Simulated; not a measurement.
# InSb3: freezing in a mode

The task, for InSb3: trace the energy along mode 1.

Method: DFT PBE+D3(BJ), scalar-relativistic, plane waves, PAW.

7 further runs of the same task are left out: 3 that didn't finish, 4 set aside as unsound or not needed. Runs told in other sessions of the task aren't counted.

## Step 1: The starting structure

It takes space group Pm-3m (No. 221, cubic). The conventional cell has a = 4.733 Å, b = 4.733 Å, c = 4.733 Å, α = 90.00°, β = 90.00°, γ = 90.00°. In (site symmetry m-3m) has 12 Sb at 3.35 Å in its first shell of neighbours. Sb (site symmetry 4/mmm) has 8 Sb at 3.35 Å and 4 In at 3.35 Å in its first shell of neighbours. Around Sb (site symmetry 4/mmm) lie 4 In at 3.35 Å and 8 Sb at 3.35 Å.

As a file:

```
In Sb
1.0
    -4.73331    0.00000    0.00000
     0.00000    4.73331    4.73331
     0.00000    4.73331   -4.73331
In Sb
2 6
Direct
  0.00000 0.00000 0.00000
  0.00000 0.50000 0.50000
  0.50000 0.25000 0.75000
  0.50000 0.75000 0.25000
  0.00000 0.50000 0.00000
  0.00000 0.00000 0.50000
  0.50000 0.75000 0.75000
  0.50000 0.25000 0.25000
```

It goes back to an entry of the Materials Project, which need not be the stable form.

It is built from the cell relaxed beforehand with the same method (26.51 Å³/atom).

## Step 2: Zero of energy

The cell is repeated 2 times, 8 atoms in all. Reference values: F = -50104.9021 eV; pressure 0.04 GPa; largest force 0.000 eV/Å; gap on the mesh none (metal). It was computed beforehand with the settings of the runs below.

## Step 3: Next: freezing in a mode

Mode 1 of the phonon run on this cell, counted from the lowest, is frozen in: each atom moves by x times its row below, so x is the largest displacement.

```
atom     ux      uy      uz
 In1  0.000   0.000   0.000
 In2  0.000   0.000   0.000
 Sb3  0.000   1.000   0.000
 Sb4  0.000  -1.000   0.000
 Sb5  0.000   0.000   0.000
 Sb6  0.000   0.000   0.000
 Sb7  0.000   0.000   1.000
 Sb8  0.000   0.000  -1.000
```

## Step 4: x = -0.400 Å

Contents of input.yaml:

```yaml
crystal:
  lattice:
    - [-4.7333130259, 0.0, 0.0]
    - [0.0, 4.7333130259, 4.7333130259]
    - [0.0, 4.7333130259, -4.7333130259]
  atoms:
    - { symbol: In, position: [1.0, 0.0, 0.0] }
    - { symbol: In, position: [1.0, 0.5, 0.5] }
    - { symbol: Sb, position: [0.5, 0.2077462976, 0.7077462976] }
    - { symbol: Sb, position: [0.5, 0.7922537024, 0.2922537024] }
    - { symbol: Sb, position: [0.0, 0.5, 0.0] }
    - { symbol: Sb, position: [0.0, 0.0, 0.5] }
    - { symbol: Sb, position: [0.5, 0.7077462976, 0.7922537024] }
    - { symbol: Sb, position: [0.5, 0.2922537024, 0.2077462976] }
basis:
  ecutwfc: 420
kpoints:
  mp_grid: { grid: [10, 8, 8] }
hamiltonian:
  xc: pbe
  dispersion: d3bj
scf:
  occupations: { method: gaussian, width: 0.15 }
output:
  forces: true
  stress: true
  eigenvalues: true
  write_density: true
  write_potential: true
  elf: true
  volumetric_format: npy
```

Command:

```
$ dft run input.yaml --threads 2 --pin off --max-ram 5120MiB --backend cpu --events-out ev --progress --plain --runs-dir out
```

The log of the run:

```text
Warning: RAYON_NUM_THREADS=2 ignored (pool sized by the plan → 2); use --threads N
Engine: dft, x86_64-unknown-linux-gnu
Pseudopotentials: kind: paw
Pseudopotential: In, paw, valence charge 13, recommended cutoff 420 eV (normal), In.paw
Pseudopotential: Sb, paw, valence charge 15, recommended cutoff 420 eV (normal), Sb.paw
Functional definition: PBE
  parameter kappa = 0.804
  parameter beta = 0.06672455060314922
  exchange = pbe_x(kappa = kappa, mu = beta*pi^2/3)
  correlation = pbe_c(beta = beta)
Crystal: 8 atoms, lattice volume = 212.093 Å³
Basis set: ecut = 420 eV, 4199 PW (Γ), exchange–correlation on 64×90×90 points (8 copies of the dense FFT grid, shifted against one another)
Bands: 70, of which v1, the nominal top of the filled ones, is band 58 counted from 1 (57 counted from 0)
Symmetry: 16 space group operations
Space group: P4/mbm (ITA 127), of the structure as read, at distance tolerance 6.0e-5 Å
k-points: 90 of 640
Non-local potential: In, projectors of the file, l = 0: 2, l = 1: 2, l = 2: 2, l = 3: 2
Non-local potential: Sb, projectors of the file, l = 0: 2, l = 1: 2, l = 2: 2, l = 3: 2
PAW form: soft (Blöchl's): semilocal exchange-correlation on the pseudo side does not see the compensation charge
PAW one-centre angular grid: In, 590 points (default); XC on 64 Gauss nodes
PAW one-centre angular grid: Sb, 590 points (default); XC on 64 Gauss nodes
Initial density: superposition of atomic densities (neutral atoms: chi_scale 0, normalization atom), corrected by the library's trained network
Initial wavefunctions: pseudopotential atomic-orbital guess
Functional: x = pbe(κ = 0.804, μ = 0.2195149727645171), c = pbe(β = 0.06672455060314922)
SCF iter   1: F=—  HF=-50104.783814 eV  |F-HF|=—  |Δ(HF+E_count)|=         —  Δρ=1.14e-3  dr2=2.54e-3  ethr=1.77e-3  ⟨swp⟩=8.7  Hψ=26019  notcnv=0
preconditioner: auto → Kerker (q_TF=auto, 2.467 Å⁻¹)  [metal: Δε(μ)=0.022 eV  Ē_g=10.911 eV  σ=0.150 eV  W_gap=0.08  n_scr=46 (ndim 8)  ℏωp=19.1 eV  f_vac=0.000  D(μ)=4.10/eV (n_scr^D=18)]
SCF iter   2: F=—  HF=-50104.778460 eV  |F-HF|=—  |Δ(HF+E_count)|=   5.35e-3  Δρ=7.62e-4  dr2=1.00e-3  ethr=2.19e-6  ⟨swp⟩=2.8  Hψ=12749  notcnv=0
SCF iter   3: F=—  HF=-50104.778517 eV  |F-HF|=—  |Δ(HF+E_count)|=   5.78e-5  Δρ=4.23e-4  dr2=3.55e-4  ethr=8.62e-7  ⟨swp⟩=2.0  Hψ=11259  notcnv=0
SCF iter   4: F=—  HF=-50104.778604 eV  |F-HF|=—  |Δ(HF+E_count)|=   8.70e-5  Δρ=1.30e-4  dr2=2.29e-5  ethr=3.06e-7  ⟨swp⟩=2.4  Hψ=11109  notcnv=0
SCF iter   5: F=—  HF=-50104.778578 eV  |F-HF|=—  |Δ(HF+E_count)|=   2.63e-5  Δρ=5.84e-5  dr2=4.57e-6  ethr=1.97e-8  ⟨swp⟩=2.0  Hψ=11076  notcnv=0
SCF iter   6: F=—  HF=-50104.778576 eV  |F-HF|=—  |Δ(HF+E_count)|=   2.06e-6  Δρ=1.07e-5  dr2=2.58e-7  ethr=3.94e-9  ⟨swp⟩=2.0  Hψ=11205  notcnv=0
SCF iter   7: F=-50104.778576 eV  HF=-50104.778576 eV  |F-HF|=7.60e-9  |Δ(HF+E_count)|=   8.09e-8  Δρ=1.90e-6  dr2=1.42e-8  ethr=8.62e-11  ⟨swp⟩=13.6  Hψ=42433  notcnv=0
SCF 1 converged in 7 iterations: F = -50104.778576 eV  dr2 = 1.42e-8
SCF converged after 7 iterations
Free energy (F): -50104.778576 eV
Harris-Foulkes:  -50104.778576 eV  (|F-HF|=7.60e-9)
Internal energy: -50104.732338 eV  (E = F + TS)
E sigma→0 (E₀):  -50104.755457 eV
Entropy (-TS):   -0.046238 eV (-5.780 meV/atom)
Fermi energy:    11.439382 eV
--- Per-component energies (eV) ---
  E_band       = -899.813978
  E_kinetic    = 1725.653413
  E_local      = -10800.226017  (includes V_loc(G=0)·N_el)
  E_nonlocal   = 2902.711246
  E_hartree    = 4803.915306
  E_xc         = -1265.221667
  E_vxc        = -780.646639  (∫ρ·V_xc dr)
  E_paw        = -35751.243694  (= ΣΔE_a)
  E_vpaw       = -3555.128223  (= ΣTr[D̂ρ^β])
  E_aug_tail   = 0.000042  (compensation charges beyond the density's cutoff)
  E_ewald      = -11716.494820
  E_disp       = -3.826147  (pairwise vdW)
  E_smearing   = -0.046238  (= −TS)
  E_closure    = -0.000000  (closes the sum)
  Σ components = -50104.778576   (vs F -50104.778576, Δ=0.00e0)
--- Forces (eV/Å), atoms counted from 1 ---
  atom   1  In     0.00000000    -0.00000000     0.00000000
  atom   2  In    -0.00000000     0.00000000    -0.00000000
  atom   3  Sb     0.00000000     0.29308735     0.00000000
  atom   4  Sb     0.00000000    -0.29308735     0.00000000
  atom   5  Sb     0.00000000     0.00000000     0.00000000
  atom   6  Sb     0.00000000    -0.00000000     0.00000000
  atom   7  Sb     0.00000000     0.00000000     0.29308735
  atom   8  Sb    -0.00000000     0.00000000    -0.29308735
  max |Σ_I F_I| component: 5.55e-17 eV/Å
--- Stress (GPa, compression-positive) ---
        2.348893      -0.000000       0.000000
       -0.000000      -0.013580       0.000000
       -0.000000       0.000000      -0.013580
  P = ⅓ Tr σ = 0.7739 GPa (7.739 kbar)
--- Band table (eV; the first three rows and the last of 90) ---
  k-point 0: bands = ["-17.8895", "-17.8895", "-17.8464", "-17.8277", "-17.8230", "-17.8080", "-17.8068", "-17.8068", "-17.8003", "-17.8001", "-17.7944", "-17.7944", "-17.7859", "-17.7814", "-17.7814", "-17.7796", "-17.7695", "-17.7658", "-17.7626", "-17.7606", "-17.7583", "-17.7540", "-17.7540", "-17.7514", "-17.7514", "-17.7387", "-17.7357", "-17.7169", "-17.7041", "-17.7041", "-3.1090", "-3.0682", "-3.0669", "-3.0615", "-3.0615", "-3.0558", "-3.0516", "-3.0492", "-3.0492", "-3.0334", "-1.1250", "1.1755", "1.8261", "1.8261", "4.1779", "4.5271", "4.8199", "6.8040", "7.0234", "7.0234", "7.6434", "8.8603", "9.0853", "9.8718", "9.8718", "10.3056", "10.3056", "11.2431", "12.1295", "12.1295", "12.5936", "12.9066", "13.2536", "13.2536", "13.2790", "13.9198", "14.2720", "16.3626", "16.4642", "16.6570"]
  k-point 1: bands = ["-17.8893", "-17.8893", "-17.8458", "-17.8264", "-17.8247", "-17.8077", "-17.8063", "-17.8045", "-17.8032", "-17.8000", "-17.7965", "-17.7911", "-17.7848", "-17.7822", "-17.7812", "-17.7786", "-17.7693", "-17.7665", "-17.7632", "-17.7609", "-17.7607", "-17.7538", "-17.7533", "-17.7511", "-17.7509", "-17.7374", "-17.7368", "-17.7176", "-17.7045", "-17.7044", "-3.1064", "-3.0675", "-3.0657", "-3.0611", "-3.0610", "-3.0571", "-3.0521", "-3.0498", "-3.0497", "-3.0349", "-1.0772", "0.9246", "1.8668", "1.9927", "4.1262", "4.3632", "4.9759", "6.7182", "6.8589", "7.2642", "8.1119", "8.7375", "8.9157", "9.8842", "9.9759", "10.3310", "10.3405", "11.4626", "11.8153", "12.1097", "12.6948", "12.7170", "12.9460", "13.1473", "13.1902", "14.0134", "14.2550", "16.1538", "16.5872", "16.6732"]
  k-point 2: bands = ["-17.8889", "-17.8888", "-17.8443", "-17.8286", "-17.8227", "-17.8068", "-17.8066", "-17.8062", "-17.8008", "-17.7996", "-17.7986", "-17.7870", "-17.7837", "-17.7815", "-17.7809", "-17.7776", "-17.7691", "-17.7684", "-17.7664", "-17.7652", "-17.7602", "-17.7531", "-17.7529", "-17.7503", "-17.7498", "-17.7400", "-17.7342", "-17.7195", "-17.7052", "-17.7051", "-3.0993", "-3.0656", "-3.0624", "-3.0611", "-3.0601", "-3.0597", "-3.0537", "-3.0514", "-3.0510", "-3.0388", "-0.9343", "0.4780", "1.9825", "2.2151", "3.9822", "4.0236", "5.3799", "6.4039", "7.0218", "7.7667", "8.5223", "8.6551", "8.8722", "9.8982", "10.1488", "10.3987", "10.4205", "10.9090", "11.9570", "12.0901", "12.1396", "12.5738", "12.8527", "13.0829", "13.5430", "13.5901", "14.0967", "15.2617", "16.4866", "16.8362"]
  k-point 89: bands = ["-17.8513", "-17.8513", "-17.8425", "-17.8425", "-17.8120", "-17.8120", "-17.7951", "-17.7951", "-17.7929", "-17.7929", "-17.7890", "-17.7890", "-17.7882", "-17.7882", "-17.7814", "-17.7814", "-17.7756", "-17.7756", "-17.7736", "-17.7736", "-17.7694", "-17.7694", "-17.7538", "-17.7538", "-17.7484", "-17.7484", "-17.7288", "-17.7288", "-17.7179", "-17.7179", "-3.0942", "-3.0942", "-3.0702", "-3.0702", "-3.0616", "-3.0616", "-3.0526", "-3.0526", "-3.0331", "-3.0331", "1.5675", "1.5675", "1.6117", "1.6117", "1.9175", "1.9175", "4.6809", "4.6809", "8.6901", "8.6901", "9.1745", "9.1745", "9.8638", "9.8638", "10.1100", "10.1100", "10.4080", "10.4080", "11.0884", "11.0884", "11.3716", "11.3716", "12.5205", "12.5205", "15.3293", "15.3293", "15.5249", "15.5249", "16.5125", "16.5125"]
```

It took 46 s on 2 threads of Intel Xeon at 2.70GHz, shared host; peak memory 1.1 GiB.

Density in a lattice plane of the grid's cell (edges 6.69 and 6.69 Å, at 0.000 of the third edge), which holds In and Sb.

Values in e/Å³, 12 rows by 12 columns:
```
 4.03  1.40  0.22  0.12  0.28  1.26  4.34  1.25  0.27  0.12  0.22  1.40
 0.35  0.22  0.10  0.07  0.13  0.28  0.40  0.27  0.12  0.07  0.10  0.22
 0.15  0.12  0.07  0.05  0.07  0.12  0.15  0.12  0.07  0.05  0.07  0.12
 0.40  0.27  0.12  0.07  0.10  0.22  0.35  0.22  0.10  0.07  0.13  0.28
 4.34  1.25  0.27  0.12  0.22  1.40  4.03  1.40  0.22  0.12  0.28  1.26
23.09  4.34  0.40  0.15  0.35  4.03 12.95  4.03  0.35  0.15  0.40  4.34
 4.34  1.26  0.28  0.12  0.22  1.40  4.03  1.40  0.22  0.12  0.27  1.25
 0.40  0.28  0.13  0.07  0.10  0.22  0.35  0.22  0.10  0.07  0.12  0.27
 0.15  0.12  0.07  0.05  0.07  0.12  0.15  0.12  0.07  0.05  0.07  0.12
 0.35  0.22  0.10  0.07  0.12  0.27  0.40  0.28  0.13  0.07  0.10  0.22
 4.03  1.40  0.22  0.12  0.27  1.25  4.34  1.26  0.28  0.12  0.22  1.40
12.95  4.03  0.35  0.15  0.40  4.34 23.09  4.34  0.40  0.15  0.35  4.03
```
Columns run along the first of these edges and rows up along the second, over one cell in 12 and 12 even steps from the bottom left corner. Atoms in the plane (fractional): In at (0.00, 0.00), In at (0.50, 0.50), Sb at (0.50, 0.00), Sb at (0.00, 0.50).

ELF in the same plane.

Ten even steps from '0' (0.00) to '9' (0.53):
```
003544588730003677444530
345444479864346775334454
544433358987777753223444
444321235788876531112344
544321112455544321112455
876531112344444321235788
777753223444544433358987
346775334454345444479864
003677444530003544588730
002688544520002544588620
003788544530003544477630
346897444454345443357764
778985333444544432235777
888753212344444321113567
555421112344555421112344
444321113567888753212344
544432235777778985333444
345443357764346897444454
003544477630003788544530
002544588620002688544520
```
Columns run along the first of these edges and rows up along the second, over one cell in 24 and 20 even steps from the bottom left corner. Atoms in the plane (fractional): In at (0.00, 0.00), In at (0.50, 0.50), Sb at (0.50, 0.00), Sb at (0.00, 0.50).

Both are smooth fields of the valence electrons: close to the nuclei they are not physical.

Maxima of ELF outside the ion cores: 0.55 beside Sb, off the lines to its neighbours, 1.4 Å from Sb; 0.50 on the Sb–Sb line, 1.4 Å from Sb.

## Step 5: Point x = 0.300 Å

Contents of input.yaml:

```yaml
crystal:
  lattice:
    - [-4.7333130259, 0.0, 0.0]
    - [0.0, 4.7333130259, 4.7333130259]
    - [0.0, 4.7333130259, -4.7333130259]
  atoms:
    - { symbol: In, position: [1.0, 0.0, 0.0] }
    - { symbol: In, position: [1.0, 0.5, 0.5] }
    - { symbol: Sb, position: [0.5, 0.2816902768, 0.7816902768] }
    - { symbol: Sb, position: [0.5, 0.7183097232, 0.2183097232] }
    - { symbol: Sb, position: [0.0, 0.5, 0.0] }
    - { symbol: Sb, position: [0.0, 0.0, 0.5] }
    - { symbol: Sb, position: [0.5, 0.7816902768, 0.7183097232] }
    - { symbol: Sb, position: [0.5, 0.2183097232, 0.2816902768] }
basis:
  ecutwfc: 420
kpoints:
  mp_grid: { grid: [10, 8, 8] }
hamiltonian:
  xc: pbe
  dispersion: d3bj
scf:
  occupations: { method: gaussian, width: 0.15 }
output:
  forces: true
  stress: true
  eigenvalues: true
```

Command:

```
$ dft run input.yaml --threads 2 --pin off --max-ram 5120MiB --backend cpu --events-out ev --progress --plain --runs-dir out
```

The log of the run, shortened:

```text
Warning: RAYON_NUM_THREADS=2 ignored (pool sized by the plan → 2); use --threads N
[...]
Pseudopotentials: kind: paw
Pseudopotential: In, paw, valence charge 13, recommended cutoff 420 eV (normal), In.paw
Pseudopotential: Sb, paw, valence charge 15, recommended cutoff 420 eV (normal), Sb.paw
Functional definition: PBE
[...]
Crystal: 8 atoms, lattice volume = 212.093 Å³
Basis set: ecut = 420 eV, 4199 PW (Γ), exchange–correlation on 64×90×90 points (8 copies of the dense FFT grid, shifted against one another)
Bands: 70, of which v1, the nominal top of the filled ones, is band 58 counted from 1 (57 counted from 0)
Symmetry: 16 space group operations
Space group: P4/mbm (ITA 127), of the structure as read, at distance tolerance 6.0e-5 Å
k-points: 90 of 640
[...]
SCF iter   1: F=—  HF=-50104.869920 eV  |F-HF|=—  |Δ(HF+E_count)|=         —  Δρ=1.14e-3  dr2=3.50e-3  ethr=1.77e-3  ⟨swp⟩=8.7  Hψ=25967  notcnv=0
[...]
SCF converged after 7 iterations
Free energy (F): -50104.864128 eV
[...]
E sigma→0 (E₀):  -50104.842770 eV
Entropy (-TS):   -0.042716 eV (-5.339 meV/atom)
Fermi energy:    11.454804 eV
[...]
--- Forces (eV/Å), atoms counted from 1 ---
  atom   1  In     0.00000000     0.00000000     0.00000000
  atom   2  In     0.00000000     0.00000000     0.00000000
  atom   3  Sb     0.00000000    -0.14350506     0.00000000
  atom   4  Sb     0.00000000     0.14350506     0.00000000
  atom   5  Sb     0.00000000     0.00000000     0.00000000
  atom   6  Sb    -0.00000000     0.00000000     0.00000000
  atom   7  Sb    -0.00000000    -0.00000000    -0.14350506
  atom   8  Sb    -0.00000000     0.00000000     0.14350506
[...]
--- Stress (GPa, compression-positive) ---
        1.353040      -0.000000      -0.000000
       -0.000000      -0.049739      -0.000000
        0.000000      -0.000000      -0.049739
  P = ⅓ Tr σ = 0.4179 GPa (4.179 kbar)
--- Band table (eV; the first three rows and the last of 90) ---
[...]
```

Wall time 33 s (2 threads of Intel Xeon at 2.70GHz, shared host); peak memory 1.1 GiB.

## Step 6: Changing settings: ecutwfc 550 eV, xc pbesol, scf.algorithm density_mixing

input.yaml, as its differences from that of step 5:

```diff
@@ -15,3 +15,3 @@
 basis:
-  ecutwfc: 420
+  ecutwfc: "550 eV"
 kpoints:
@@ -19,3 +19,3 @@
 hamiltonian:
-  xc: pbe
+  xc: pbesol
   dispersion: d3bj
@@ -23,5 +23,6 @@
   occupations: { method: gaussian, width: 0.15 }
+  algorithm: density_mixing
 output:
   forces: true
+  eigenvalues: true
   stress: true
-  eigenvalues: true
```

Command:

```
$ dft run input.yaml --threads 2 --pin off --max-ram 5120MiB --backend cpu --events-out ev --progress --plain --runs-dir out
```

The log of the run, shortened:

```text
Warning: RAYON_NUM_THREADS=2 ignored (pool sized by the plan → 2); use --threads N
[...]
Pseudopotentials: kind: paw
Pseudopotential: In, paw, valence charge 13, recommended cutoff 420 eV (normal), In.paw
Pseudopotential: Sb, paw, valence charge 15, recommended cutoff 420 eV (normal), Sb.paw
Functional definition: PBEsol
[...]
Crystal: 8 atoms, lattice volume = 212.093 Å³
Basis set: ecut = 550 eV, 6207 PW (Γ), exchange–correlation on 80×108×108 points (8 copies of the dense FFT grid, shifted against one another)
Bands: 70, of which v1, the nominal top of the filled ones, is band 58 counted from 1 (57 counted from 0)
Symmetry: 16 space group operations
Space group: P4/mbm (ITA 127), of the structure as read, at distance tolerance 6.0e-5 Å
k-points: 90 of 640
[...]
SCF iter   1: F=—  HF=-49501.887113 eV  |F-HF|=—  |Δ(HF+E_count)|=         —  Δρ=2.68e-3  dr2=9.16e-3  ethr=1.77e-3  ⟨swp⟩=8.8  Hψ=26153  notcnv=0
[...]
SCF converged after 7 iterations
Free energy (F): -49501.874645 eV
[...]
E sigma→0 (E₀):  -49501.853135 eV
Entropy (-TS):   -0.043020 eV (-5.377 meV/atom)
Fermi energy:    11.287593 eV
[...]
--- Forces (eV/Å), atoms counted from 1 ---
  atom   1  In     0.00000000    -0.00000000     0.00000000
  atom   2  In     0.00000000     0.00000000     0.00000000
  atom   3  Sb     0.00000000    -0.12712205    -0.00000000
  atom   4  Sb     0.00000000     0.12712205     0.00000000
  atom   5  Sb    -0.00000000     0.00000000     0.00000000
  atom   6  Sb     0.00000000    -0.00000000     0.00000000
  atom   7  Sb     0.00000000     0.00000000    -0.12712205
  atom   8  Sb     0.00000000    -0.00000000     0.12712205
[...]
--- Stress (GPa, compression-positive) ---
       -1.885116      -0.000000      -0.000000
       -0.000000      -3.227576       0.000000
        0.000000       0.000000      -3.227576
  P = ⅓ Tr σ = -2.7801 GPa (-27.801 kbar)
--- Band table (eV; the first three rows and the last of 90) ---
[...]
```

Run time: 47 s. Hardware: 2 threads of Intel Xeon at 2.70GHz, shared host; peak memory 1.5 GiB.

```csv
run,ending,energy change,pressure (GPa),gap (eV),force (eV/Å),cycles,time
step 5,converged,-,0.4,0.00,0.14,7,33 s
variant,converged,not comparable,-2.8,0.00,0.13,7,47 s
```

After a change of functional the difference of the totals has no physical meaning; the pressure goes from 0.4 to -2.8 GPa. The cutoff changed too. Cost: 47 s against 33 s.

## Step 7: At x = -0.200 Å

Contents of input.yaml:

```yaml
crystal:
  lattice:
    - [-4.7333130259, 0.0, 0.0]
    - [0.0, 4.7333130259, 4.7333130259]
    - [0.0, 4.7333130259, -4.7333130259]
  atoms:
    - { symbol: In, position: [1.0, 0.0, 0.0] }
    - { symbol: In, position: [1.0, 0.5, 0.5] }
    - { symbol: Sb, position: [0.5, 0.2288731488, 0.7288731488] }
    - { symbol: Sb, position: [0.5, 0.7711268512, 0.2711268512] }
    - { symbol: Sb, position: [0.0, 0.5, 0.0] }
    - { symbol: Sb, position: [0.0, 0.0, 0.5] }
    - { symbol: Sb, position: [0.5, 0.7288731488, 0.7711268512] }
    - { symbol: Sb, position: [0.5, 0.2711268512, 0.2288731488] }
basis:
  ecutwfc: 420
kpoints:
  mp_grid: { grid: [10, 8, 8] }
hamiltonian:
  xc: pbe
  dispersion: d3bj
scf:
  occupations: { method: gaussian, width: 0.15 }
output:
  forces: true
  stress: true
  eigenvalues: true
```

Command:

```
$ dft run input.yaml --threads 2 --pin off --max-ram 5120MiB --backend cpu --events-out ev --progress --plain --runs-dir out
```

The log of the run, shortened:

```text
[...]
SCF converged after 7 iterations
Free energy (F): -50104.900069 eV
[...]
E sigma→0 (E₀):  -50104.879602 eV
Entropy (-TS):   -0.040933 eV (-5.117 meV/atom)
Fermi energy:    11.466848 eV
[...]
--- Forces (eV/Å), atoms counted from 1 ---
  atom   1  In     0.00000000     0.00000000     0.00000000
  atom   2  In     0.00000000     0.00000000     0.00000000
  atom   3  Sb     0.00000000     0.04441311     0.00000000
  atom   4  Sb     0.00000000    -0.04441311     0.00000000
  atom   5  Sb     0.00000000     0.00000000     0.00000000
  atom   6  Sb    -0.00000000    -0.00000000     0.00000000
  atom   7  Sb     0.00000000     0.00000000     0.04441311
  atom   8  Sb     0.00000000    -0.00000000    -0.04441311
[...]
--- Stress (GPa, compression-positive) ---
        0.735620      -0.000000       0.000000
       -0.000000      -0.060748       0.000000
       -0.000000       0.000000      -0.060748
  P = ⅓ Tr σ = 0.2047 GPa (2.047 kbar)
--- Band table (eV; the first three rows and the last of 90) ---
[...]
```

Wall time 32 s (2 threads of Intel Xeon at 2.70GHz, shared host); peak memory 1.1 GiB.

[end of part 1 of 2]
